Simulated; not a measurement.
# F3H3OSiSn: a spread of methods and bases

How do the results and run time of F3H3OSiSn respond when the settings are drawn wide?

Computed with an electronic-structure code, Gaussian basis. Level: the settings change from run to run.

**1. The molecule**

An earlier PBE0-D4 in a triple-zeta def2 set relaxation fixed the geometry. Sn takes a core potential in def2 sets; no spin-orbit term is included.

SMILES `[F][Sn]([F])([F])[O][SiH3]`, 9 atoms, charge 0, spin multiplicity 1.

Atoms are counted from 1 here; the program's logs count them from 0.

Bond lengths: F1–Sn2 1.880 Å, Sn2–F3 1.885 Å, Sn2–F4 1.884 Å, Sn2–O5 1.899 Å, O5–Si6 1.654 Å, Si6–H7 1.485 Å, Si6–H8 1.485 Å, Si6–H9 1.481 Å. Angles: F1–Sn2–F3 108.1°, F1–Sn2–F4 108.1°, F1–Sn2–O5 109.5°, F3–Sn2–F4 107.6°, F3–Sn2–O5 111.7°, F4–Sn2–O5 111.7°, Sn2–O5–Si6 138.8°, O5–Si6–H7 110.0°, O5–Si6–H8 110.0°, O5–Si6–H9 106.7°, H7–Si6–H8 109.3°, H7–Si6–H9 110.4°, H8–Si6–H9 110.4°.

Geometry (Å):

```mol
F3H3OSiSn
  3D, bonds by distance, orders not assigned

  9  8  0  0  0  0  0  0  0  0999 V2000
    2.5869   -1.8497   -0.2291 F   0  0
    1.1136   -0.8477   -0.8275 Sn  0  0
    1.7498    0.4973   -1.9843 F   0  0
    0.0020   -1.9873   -1.8359 F   0  0
    0.1978   -0.1143    0.6659 O   0  0
   -1.1077    0.8539    0.9738 Si  0  0
   -2.3394    0.2347    0.4227 H   0  0
   -0.9084    2.1870    0.3514 H   0  0
   -1.2061    0.9798    2.4460 H   0  0
  1  2  8  0
  2  3  8  0
  2  4  8  0
  2  5  8  0
  5  6  8  0
  6  7  8  0
  6  8  8  0
  6  9  8  0
M  END
```

**2. r2SCAN/def2-TZVP**

Set apart from the defaults: charge -1, multiplicity 2, rVV10 dispersion.

The input, in.yaml:

```yaml
crystal:
  periodic: [false, false, false]
  atoms:
    - {symbol: F, position_ang: [2.586852, -1.849689, -0.229096]}
    - {symbol: Sn, position_ang: [1.113585, -0.847666, -0.827515]}
    - {symbol: F, position_ang: [1.749800, 0.497261, -1.984332]}
    - {symbol: F, position_ang: [0.001990, -1.987310, -1.835907]}
    - {symbol: O, position_ang: [0.197801, -0.114328, 0.665857]}
    - {symbol: Si, position_ang: [-1.107673, 0.853933, 0.973790]}
    - {symbol: H, position_ang: [-2.339431, 0.234686, 0.422675]}
    - {symbol: H, position_ang: [-0.908369, 2.187028, 0.351446]}
    - {symbol: H, position_ang: [-1.206056, 0.979787, 2.445982]}
basis:
  gaussian: {orbitals: def2-TZVP}
total_charge: -1
magnetization: {spin_polarized: true, initial_magnetization: 1}
hamiltonian: {xc: {name: r2SCAN}, dispersion: rvv10}
output: {forces: true}
```

Command:

```console
dft run in.yaml --threads 4 --pin off --events-out ev --progress --plain --max-ram 11315MiB
```

Log (excerpt; [...] marks lines left out):

```text
Functional definition: r2SCAN+rVV10
  name "r2SCAN+rVV10"
  cite "Furness, Kaplan, Ning, Perdew & Sun, J. Phys. Chem. Lett. 11, 8208 (2020) doi:10.1021/acs.jpclett.0c02405"
  cite "Furness, Kaplan, Ning, Perdew & Sun, J. Phys. Chem. Lett. 11, 9248 (2020) doi:10.1021/acs.jpclett.0c03077"
  cite "Vydrov & Van Voorhis, J. Chem. Phys. 133, 244103 (2010) doi:10.1063/1.3521275"
  cite "Sabatini, Gorni & de Gironcoli, Phys. Rev. B 87, 041108(R) (2013) doi:10.1103/PhysRevB.87.041108"
  cite "Ning et al., Phys. Rev. B 106, 075422 (2022) doi:10.1103/PhysRevB.106.075422"
  parent "r2scan"
[...]
1391 factors; their error is unknown
[...]
mean field -23959.72198273 eV, -880.5035423824 hartree, gradient 5.2e-5 eV, S^2 0.751711; 0 other end points of the search recorded, 0 dependent functions left out
[...]
reference -23959.72200752 eV, -880.5035432935 hartree; 38, 37 occupied and 191, 192 virtual orbitals, 1391 factors
Total energy: -23959.72200752 eV, -880.5035432935 hartree
Atom 0 at     2.586852    -1.849689    -0.229096 Å, force     2.097206    -1.427252     0.848889 eV/Å
Atom 1 at     1.113585    -0.847666    -0.827515 Å, force     0.005917    -0.017630    -0.307541 eV/Å
Atom 2 at     1.749800     0.497261    -1.984332 Å, force     0.930148     1.869366    -1.637664 eV/Å
Atom 3 at     0.001990    -1.987310    -1.835907 Å, force    -1.531885    -1.630711    -1.428269 eV/Å
Atom 4 at     0.197801    -0.114328     0.665857 Å, force    -1.962770     1.548221     2.622135 eV/Å
Atom 5 at    -1.107673     0.853933     0.973790 Å, force     1.215280    -0.906448    -0.401728 eV/Å
Atom 6 at    -2.339431     0.234686     0.422675 Å, force    -0.290947     0.124003     0.062628 eV/Å
Atom 7 at    -0.908369     2.187028     0.351446 Å, force    -0.203272     0.243630     0.058401 eV/Å
Atom 8 at    -1.206056     0.979787     2.445982 Å, force    -0.259676     0.196820     0.183148 eV/Å
Dipole moment:    -0.149124     0.116699     0.166465 e Å
```

It took 13 s on 4 threads of Arm Neoverse V1, shared host.

Largest force 3.623 eV/Å, ⟨S²⟩ 0.752.

**3. B2GP-PLYP/STO-3G**

Set apart from the defaults: charge +1, multiplicity 2, relativity set to none, the search for lower states set to full.

in.yaml: that of step 2 with these lines changed.

```diff
@@ -13,6 +13,7 @@
 basis:
-  gaussian: {orbitals: def2-TZVP}
-total_charge: -1
+  gaussian: {orbitals: STO-3G}
+total_charge: 1
 magnetization: {spin_polarized: true, initial_magnetization: 1}
-hamiltonian: {xc: {name: r2SCAN}, dispersion: rvv10}
+hamiltonian: {xc: {name: B2GP-PLYP}, pseudopotentials: {relativity: none}}
+scf: {lower_state_search: full}
 output: {forces: true}
```

Same command.

Log (excerpt; [...] marks lines left out):

```text
Functional definition: B2GP-PLYP
  name "B2GP-PLYP"
  cite "Karton, Tarnopolsky, Lamère, Schatz & Martin, J. Phys. Chem. A 112, 12868 (2008) doi:10.1021/jp801805p"
  cite "Becke, Phys. Rev. A 38, 3098 (1988) doi:10.1103/PhysRevA.38.3098"
  cite "Lee, Yang & Parr, Phys. Rev. B 37, 785 (1988) doi:10.1103/PhysRevB.37.785"
[...]
797 factors; integrals over basis functions are off by at most 3.3e-5 eV
[...]
mean field -180166.78911911 eV, -6621.0073786914 hartree, gradient 3.4e-6 eV, S^2 0.756932; 6 other end points of the search recorded, 0 dependent functions left out
27 core orbitals not correlated: weight in the atoms' cores, before any rotation towards them, 1.000 or more for the frozen orbitals, at most 0.000 for the correlated occupied ones
reference -180166.78920275 eV, -6621.0073817654 hartree; 24, 23 occupied and 8, 9 virtual orbitals, 797 factors
second order -5.38529448 eV of doubles, -0.00000000 eV of singles
[...]
Total energy: -180168.72790877 eV, -6621.0786278972 hartree
Atom 0 at     2.586852    -1.849689    -0.229096 Å, force    -0.107763     0.097513     0.362514 eV/Å
Atom 1 at     1.113585    -0.847666    -0.827515 Å, force     2.437333    -1.892743    -3.011560 eV/Å
Atom 2 at     1.749800     0.497261    -1.984332 Å, force    -0.215092     0.352732     0.224576 eV/Å
Atom 3 at     0.001990    -1.987310    -1.835907 Å, force    -0.396489     0.095227     0.233867 eV/Å
Atom 4 at     0.197801    -0.114328     0.665857 Å, force     0.865032    -0.596003     0.869366 eV/Å
Atom 5 at    -1.107673     0.853933     0.973790 Å, force    -4.258778     3.199527     2.212788 eV/Å
Atom 6 at    -2.339431     0.234686     0.422675 Å, force     1.137564     0.028268     0.081891 eV/Å
Atom 7 at    -0.908369     2.187028     0.351446 Å, force     0.320583    -1.085377     0.121415 eV/Å
Atom 8 at    -1.206056     0.979787     2.445982 Å, force     0.217610    -0.199145    -1.094858 eV/Å
Dipole moment:    -0.818085     0.627540     0.725233 e Å
```

Wall time 10 s (4 threads of Arm Neoverse V1, shared host).

Largest force 5.768 eV/Å, ⟨S²⟩ 0.757.

**4. B3LYP5/def2-SVP**

Set apart from the defaults: multiplicity 3, atoms shaken by 0.15 Å.

The input, in.yaml:

```yaml
crystal:
  periodic: [false, false, false]
  atoms:
    - {symbol: F, position_ang: [2.506232, -1.658450, -0.143196]}
    - {symbol: Sn, position_ang: [1.073939, -0.874018, -0.715856]}
    - {symbol: F, position_ang: [1.680268, 0.613903, -2.207024]}
    - {symbol: F, position_ang: [-0.146074, -1.851736, -1.862253]}
    - {symbol: O, position_ang: [0.273949, -0.262630, 0.716453]}
    - {symbol: Si, position_ang: [-1.267648, 0.937376, 0.831473]}
    - {symbol: H, position_ang: [-2.419313, 0.364211, 0.516981]}
    - {symbol: H, position_ang: [-0.998682, 2.334945, 0.196107]}
    - {symbol: H, position_ang: [-0.985532, 1.140640, 2.570098]}
basis:
  gaussian: {orbitals: def2-SVP}
magnetization: {spin_polarized: true, initial_magnetization: 2}
hamiltonian: {xc: {name: B3LYP5}}
output: {forces: true}
```

Same command.

Log (excerpt; [...] marks lines left out):

```text
Functional definition: B3LYP5
  name "B3LYP5"
  cite "Stephens, Devlin, Chabalowski & Frisch, J. Phys. Chem. 98, 11623 (1994) doi:10.1021/j100096a001"
  cite "Becke, Phys. Rev. A 38, 3098 (1988) doi:10.1103/PhysRevA.38.3098"
  cite "Lee, Yang & Parr, Phys. Rev. B 37, 785 (1988) doi:10.1103/PhysRevB.37.785"
  cite "Vosko, Wilk & Nusair, Can. J. Phys. 58, 1200 (1980) doi:10.1139/p80-159"
[...]
1170 factors; integrals over basis functions are off by at most 1.3e-3 eV
[...]
mean field -23934.16113462 eV, -879.5641985402 hartree, gradient 9.7e-6 eV, S^2 2.007976; 8 other end points of the search recorded, 0 dependent functions left out
[...]
reference -23934.16141491 eV, -879.5642088408 hartree; 38, 36 occupied and 77, 79 virtual orbitals, 1170 factors
Total energy: -23934.16141491 eV, -879.5642088408 hartree
Atom 0 at     2.506232    -1.658450    -0.143196 Å, force     7.549336    -4.493198     3.014787 eV/Å
Atom 1 at     1.073939    -0.874018    -0.715856 Å, force    -2.087665     1.317340   -10.968844 eV/Å
Atom 2 at     1.680268     0.613903    -2.207024 Å, force     0.147443     0.304262    -0.070044 eV/Å
Atom 3 at    -0.146074    -1.851736    -1.862253 Å, force    -0.690502    -0.907219    -0.417777 eV/Å
Atom 4 at     0.273949    -0.262630     0.716453 Å, force    -7.100165     5.541423     8.192486 eV/Å
Atom 5 at    -1.267648     0.937376     0.831473 Å, force     6.483882     1.439901     3.288444 eV/Å
Atom 6 at    -2.419313     0.364211     0.516981 Å, force    -3.516450    -1.829788    -0.950762 eV/Å
Atom 7 at    -0.998682     2.334945     0.196107 Å, force    -0.129511    -1.092395     0.405872 eV/Å
Atom 8 at    -0.985532     1.140640     2.570098 Å, force    -0.656368    -0.280326    -2.494163 eV/Å
Dipole moment:    -0.673288     0.578294     0.577914 e Å
```

Run time: 16 s. Hardware: 4 threads of Arm Neoverse V1, shared host.

Largest force 12.175 eV/Å, dipole 5.09 D, ⟨S²⟩ 2.008.

**5. B3LYP/x2c-TZVPPall**

This run has a point charge of -1.00 e beside it, D3(BJ) with three-body dispersion, the search for lower states set to full.

The input, in.yaml:

```yaml
crystal:
  periodic: [false, false, false]
  atoms:
    - {symbol: F, position_ang: [2.586852, -1.849689, -0.229096]}
    - {symbol: Sn, position_ang: [1.113585, -0.847666, -0.827515]}
    - {symbol: F, position_ang: [1.749800, 0.497261, -1.984332]}
    - {symbol: F, position_ang: [0.001990, -1.987310, -1.835907]}
    - {symbol: O, position_ang: [0.197801, -0.114328, 0.665857]}
    - {symbol: Si, position_ang: [-1.107673, 0.853933, 0.973790]}
    - {symbol: H, position_ang: [-2.339431, 0.234686, 0.422675]}
    - {symbol: H, position_ang: [-0.908369, 2.187028, 0.351446]}
    - {symbol: H, position_ang: [-1.206056, 0.979787, 2.445982]}
basis:
  gaussian: {orbitals: x2c-TZVPPall, point_charges: [{charge: -1.00, position_ang: [7.102, 0.497, -0.590]}]}
hamiltonian: {xc: {name: B3LYP}, dispersion: d3bjatm}
scf: {lower_state_search: full}
```

The command is unchanged.

Log (excerpt; [...] marks lines left out):

```text
Functional definition: B3LYP
  name "B3LYP"
  cite "Stephens, Devlin, Chabalowski & Frisch, J. Phys. Chem. 98, 11623 (1994) doi:10.1021/j100096a001"
  cite "Becke, Phys. Rev. A 38, 3098 (1988) doi:10.1103/PhysRevA.38.3098"
  cite "Lee, Yang & Parr, Phys. Rev. B 37, 785 (1988) doi:10.1103/PhysRevB.37.785"
  cite "Vosko, Wilk & Nusair, Can. J. Phys. 58, 1200 (1980) doi:10.1139/p80-159"
[...]
1739 factors; their error is unknown
[...]
mean field -186235.81963824 eV, -6844.0401365328 hartree, gradient 5.4e-5 eV, S^2 0.000000; 0 other end points of the search recorded, 0 dependent functions left out
reference -186235.81990271 eV, -6844.0401462518 hartree; 51, 51 occupied and 217, 217 virtual orbitals, 1739 factors
Total energy: -186236.15064456 eV, -6844.0523007906 hartree
Relativity: scalar
```

Run time: 5 s. Hardware: 4 threads of Arm Neoverse V1, shared host; peak memory 0.84 GiB.

**6. HSE06/def2-TZVPP**

Set apart from the defaults: atoms shaken by 0.08 Å, finite nuclei, D3(BJ) with three-body dispersion.

The input, in.yaml:

```yaml
crystal:
  periodic: [false, false, false]
  atoms:
    - {symbol: F, position_ang: [2.599839, -1.807988, -0.257137]}
    - {symbol: Sn, position_ang: [1.044804, -0.893828, -0.698214]}
    - {symbol: F, position_ang: [1.617667, 0.479686, -2.069827]}
    - {symbol: F, position_ang: [0.078934, -1.988770, -1.871127]}
    - {symbol: O, position_ang: [0.171096, -0.043137, 0.701523]}
    - {symbol: Si, position_ang: [-1.006850, 0.897742, 0.815393]}
    - {symbol: H, position_ang: [-2.469111, 0.102646, 0.367431]}
    - {symbol: H, position_ang: [-0.949611, 2.313786, 0.372914]}
    - {symbol: H, position_ang: [-1.160546, 0.916346, 2.475559]}
basis:
  gaussian: {orbitals: def2-TZVPP, nuclear_model: gaussian}
hamiltonian: {xc: {name: HSE06}, dispersion: d3bjatm}
```

Launched as before.

Log (excerpt; [...] marks lines left out):

```text
Functional definition: HSE06
  name "HSE06"
  cite "Heyd, Scuseria & Ernzerhof, J. Chem. Phys. 118, 8207 (2003) doi:10.1063/1.1564060"
  cite "Krukau, Vydrov, Izmaylov & Scuseria, J. Chem. Phys. 125, 224106 (2006) doi:10.1063/1.2404663"
  cite "Heyd & Scuseria, J. Chem. Phys. 120, 7274 (2004) doi:10.1063/1.1668634"
  cite "Ernzerhof & Perdew, J. Chem. Phys. 109, 3313 (1998) doi:10.1063/1.476928"
  cite "Perdew, Burke & Ernzerhof, Phys. Rev. Lett. 77, 3865 (1996) doi:10.1103/PhysRevLett.77.3865"
  parent pbe
[...]
  # The whole range is PBE's own exchange, as in plane waves. The composition of these papers is wPBEh.
[...]
1548 factors; their error is unknown
112 factors; integrals over basis functions are off by at most 6.8e-7 eV
[...]
mean field -23948.93391024 eV, -880.1070880307 hartree, gradient 5.8e-5 eV, S^2 0.000000; 0 other end points of the search recorded, 0 dependent functions left out
reference -23948.93396476 eV, -880.1070900344 hartree; 37, 37 occupied and 221, 221 virtual orbitals, 1548 factors
Total energy: -23949.07607552 eV, -880.1123125087 hartree
```

Wall time 3.8 s (4 threads of Arm Neoverse V1, shared host); peak memory 0.62 GiB.

**7. HF/def2-TZVP**

The input, in.yaml:

```yaml
crystal:
  periodic: [false, false, false]
  atoms:
    - {symbol: F, position_ang: [2.586852, -1.849689, -0.229096]}
    - {symbol: Sn, position_ang: [1.113585, -0.847666, -0.827515]}
    - {symbol: F, position_ang: [1.749800, 0.497261, -1.984332]}
    - {symbol: F, position_ang: [0.001990, -1.987310, -1.835907]}
    - {symbol: O, position_ang: [0.197801, -0.114328, 0.665857]}
    - {symbol: Si, position_ang: [-1.107673, 0.853933, 0.973790]}
    - {symbol: H, position_ang: [-2.339431, 0.234686, 0.422675]}
    - {symbol: H, position_ang: [-0.908369, 2.187028, 0.351446]}
    - {symbol: H, position_ang: [-1.206056, 0.979787, 2.445982]}
basis:
  gaussian: {orbitals: def2-TZVP}
hamiltonian: {xc: {name: HF}}
```

Same command.

Log:

```text
Functional definition: HF
  name "HF"
  cite "Fock, Z. Phys. 61, 126 (1930) doi:10.1007/BF01340294"
  parent pbe
  exchange = exact_x
  correlation = 0
1741 factors; their error is unknown
mean field evaluation 1: about -23873.1348 eV, gradient 5.8e1 eV
mean field evaluation 2: about -23876.3072 eV, gradient 4.2e1 eV
mean field evaluation 4: about -23878.6693 eV, gradient 9.3e-1 eV
mean field evaluation 8: about -23879.2554 eV, gradient 8.9e-2 eV
mean field -23879.25538487 eV, -877.5464494535 hartree, gradient 2.3e-5 eV, S^2 0.000000; 0 other end points of the search recorded, 0 dependent functions left out
reference -23879.25538487 eV, -877.5464494535 hartree; 37, 37 occupied and 192, 192 virtual orbitals, 1741 factors
Total energy: -23879.25538487 eV, -877.5464494535 hartree
```

Run time: 1.4 s. Hardware: 4 threads of Arm Neoverse V1, shared host.

**8. LC-wPBE/def2-mTZVP**

Set apart from the defaults: multiplicity 3.

in.yaml: that of step 7 with these lines changed.

```diff
@@ -13,3 +13,4 @@
 basis:
-  gaussian: {orbitals: def2-TZVP}
-hamiltonian: {xc: {name: HF}}
+  gaussian: {orbitals: def2-mTZVP}
+magnetization: {spin_polarized: true, initial_magnetization: 2}
+hamiltonian: {xc: {name: LC-wPBE}}
```

The command is unchanged.

Log (excerpt; [...] marks lines left out):

```text
Functional definition: LC-wPBE
  name "LC-wPBE"
  cite "Vydrov & Scuseria, J. Chem. Phys. 125, 234109 (2006) doi:10.1063/1.2409292"
  cite "Heyd & Scuseria, J. Chem. Phys. 120, 7274 (2004) doi:10.1063/1.1668634"
  cite "Ernzerhof & Perdew, J. Chem. Phys. 109, 3313 (1998) doi:10.1063/1.476928"
  cite "Perdew, Burke & Ernzerhof, Phys. Rev. Lett. 77, 3865 (1996) doi:10.1103/PhysRevLett.77.3865"
  parent pbe
[...]
1304 factors; their error is unknown
486 factors; integrals over basis functions are off by at most 1.2e-5 eV
[...]
mean field -23950.37977288 eV, -880.1602225027 hartree, gradient 1.2e-5 eV, S^2 2.011117; 2 other end points of the search recorded, 0 dependent functions left out
reference -23950.37977289 eV, -880.1602225031 hartree; 38, 36 occupied and 110, 112 virtual orbitals, 1304 factors
Total energy: -23950.37977289 eV, -880.1602225031 hartree
```

Run time: 10 s. Hardware: 4 threads of Arm Neoverse V1, shared host; peak memory 0.62 GiB.

⟨S²⟩ 2.011.

**9. r2SCAN0/def2-SVP**

Set apart from the defaults: atoms shaken by 0.03 Å, D4 dispersion.

The input, in.yaml:

```yaml
crystal:
  periodic: [false, false, false]
  atoms:
    - {symbol: F, position_ang: [2.531069, -1.859530, -0.238334]}
    - {symbol: Sn, position_ang: [1.080926, -0.839957, -0.801432]}
    - {symbol: F, position_ang: [1.751768, 0.524126, -1.992094]}
    - {symbol: F, position_ang: [-0.019159, -1.954544, -1.873585]}
    - {symbol: O, position_ang: [0.212256, -0.155416, 0.689076]}
    - {symbol: Si, position_ang: [-1.111228, 0.922482, 0.995541]}
    - {symbol: H, position_ang: [-2.368924, 0.235615, 0.451470]}
    - {symbol: H, position_ang: [-0.886393, 2.153402, 0.338738]}
    - {symbol: H, position_ang: [-1.204508, 0.982818, 2.456985]}
basis:
  gaussian: {orbitals: def2-SVP}
hamiltonian: {xc: {name: r2SCAN0}, dispersion: d4}
output: {forces: true}
```

Same command.

Log (excerpt; [...] marks lines left out):

```text
Functional definition: r2SCAN0
  name "r2SCAN0"
  cite "Bursch, Neugebauer, Ehlert & Grimme, J. Chem. Phys. 156, 134105 (2022) doi:10.1063/5.0086040"
  cite "Furness, Kaplan, Ning, Perdew & Sun, J. Phys. Chem. Lett. 11, 8208 (2020) doi:10.1021/acs.jpclett.0c02405"
  cite "Furness, Kaplan, Ning, Perdew & Sun, J. Phys. Chem. Lett. 11, 9248 (2020) doi:10.1021/acs.jpclett.0c03077"
  parent r2scan
[...]
1166 factors; integrals over basis functions are off by at most 1.1e-3 eV
[...]
mean field -23942.26355255 eV, -879.8619569073 hartree, gradient 7.6e-5 eV, S^2 0.000000; 0 other end points of the search recorded, 0 dependent functions left out
[...]
reference -23942.26356363 eV, -879.8619573144 hartree; 37, 37 occupied and 78, 78 virtual orbitals, 1166 factors
Total energy: -23942.32467569 eV, -879.8642031409 hartree
Atom 0 at     2.531069    -1.859530    -0.238334 Å, force     0.913135    -0.635723     0.306762 eV/Å
Atom 1 at     1.080926    -0.839957    -0.801432 Å, force     0.339817     0.448620    -2.113621 eV/Å
Atom 2 at     1.751768     0.524126    -1.992094 Å, force    -0.286928    -0.508560     0.501097 eV/Å
Atom 3 at    -0.019159    -1.954544    -1.873585 Å, force    -0.070051    -0.034990    -0.028458 eV/Å
Atom 4 at     0.212256    -0.155416     0.689076 Å, force    -1.857392     1.679484     1.479731 eV/Å
Atom 5 at    -1.111228     0.922482     0.995541 Å, force     0.099083    -3.037647    -0.020341 eV/Å
Atom 6 at    -2.368924     0.235615     0.451470 Å, force     0.613619     0.492589     0.228501 eV/Å
Atom 7 at    -0.886393     2.153402     0.338738 Å, force     0.242419     1.345057    -0.582382 eV/Å
Atom 8 at    -1.204508     0.982818     2.456985 Å, force     0.006298     0.251170     0.228709 eV/Å
Dipole moment:    -0.417516     0.390433     0.387795 e Å
```

Wall time 3.2 s (4 threads of Arm Neoverse V1, shared host).

Largest force 3.039 eV/Å, dipole 3.32 D.

**10. All runs side by side**

```tsv
level	charge	multiplicity	geometry	functions	energy (eV)	time
r2SCAN/def2-TZVP	-1	2	relaxed	229	-23959.722	13 s
B2GP-PLYP/STO-3G	1	2	relaxed	59	-180168.728	10 s
B3LYP5/def2-SVP	0	3	shaken	115	-23934.161	16 s
B3LYP/x2c-TZVPPall	0	1	relaxed, point charge	268	-186236.151	5 s
HSE06/def2-TZVPP	0	1	shaken	258	-23949.076	3.8 s
HF/def2-TZVP	0	1	relaxed	229	-23879.255	1.4 s
LC-wPBE/def2-mTZVP	0	3	relaxed	148	-23950.380	10 s
r2SCAN0/def2-SVP	0	1	shaken	115	-23942.325	3.2 s
```

**11. What came out**

```
quantity                  value
    runs                      8
quickest    HF/def2-TZVP, 1.4 s
 slowest  B3LYP5/def2-SVP, 16 s
```

The runs differ in state or geometry as well as level, so their energies can't be set against each other. Run time spans a factor of 11, from HF/def2-TZVP to B3LYP5/def2-SVP. The jobs differ in tasks and options as well as level.
